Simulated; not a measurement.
**Ne²⁺ in [He] 2s2 2p4: an all-electron calculation**

Aim: the levels, the sizes of the orbitals and the parts of the energy of the neon ion Ne2+.

The numbers are computed with a radial shooting solver on a logarithmic mesh, Libxc functionals (non-relativistic Kohn-Sham, PBE, spin-polarised, spherical densities, point nucleus; open shells are filled with parallel spins first), except any that are marked as measured or tabulated.

**1. The system**

| Quantity | Value |
| --- | --- |
| element | neon (Z = 10) |
| charge | +2 |
| electrons | 8 |
| configuration | [He] 2s2 2p4 |

Outer shells as boxes (Hund's rule):

Ne²⁺
```
[He] core
2s [↑↓]
2p [↑↓][↑ ][↑ ]
```

**2. The run**

The run's settings:

```text
Z 10
configuration [He] 2s2 2p4
relativity non-relativistic
functional pbe,pbe
spin polarised
nucleus point
```

Q: Predict the outcome of this run.

The runs gave:

```
                        quantity                      value
                    total energy         -126.53765 hartree
exchange-correlation share of it                     8.86 %
                            −T/E                     0.9982
          highest occupied level        2p down, -52.000 eV
    most extended occupied level  2s down, <r> = 0.839 bohr
 radius at density 0.001 e/bohr³                  2.37 bohr
    maxima of the radial density                          2
         ionisation energy, NIST           63.423 (exp.) eV
```

The radial density shows 2 maxima for 2 occupied principal shells. −T/E = 0.9982, near the virial value of 1. The top level binds by 52.000 eV, 82 % of the NIST ionisation energy of 63.423 eV; the potential of a semilocal functional falls off too fast, so its top eigenvalue is too shallow. Open shells are spherical and high-spin; term and fine-structure splittings are not resolved.

**Sources of the measured values.**

NIST reports: ionisation energy of Ne²⁺ 63.4233 eV.

Time and hardware: the run behind this took 0.08 s on one thread (processor not recorded).
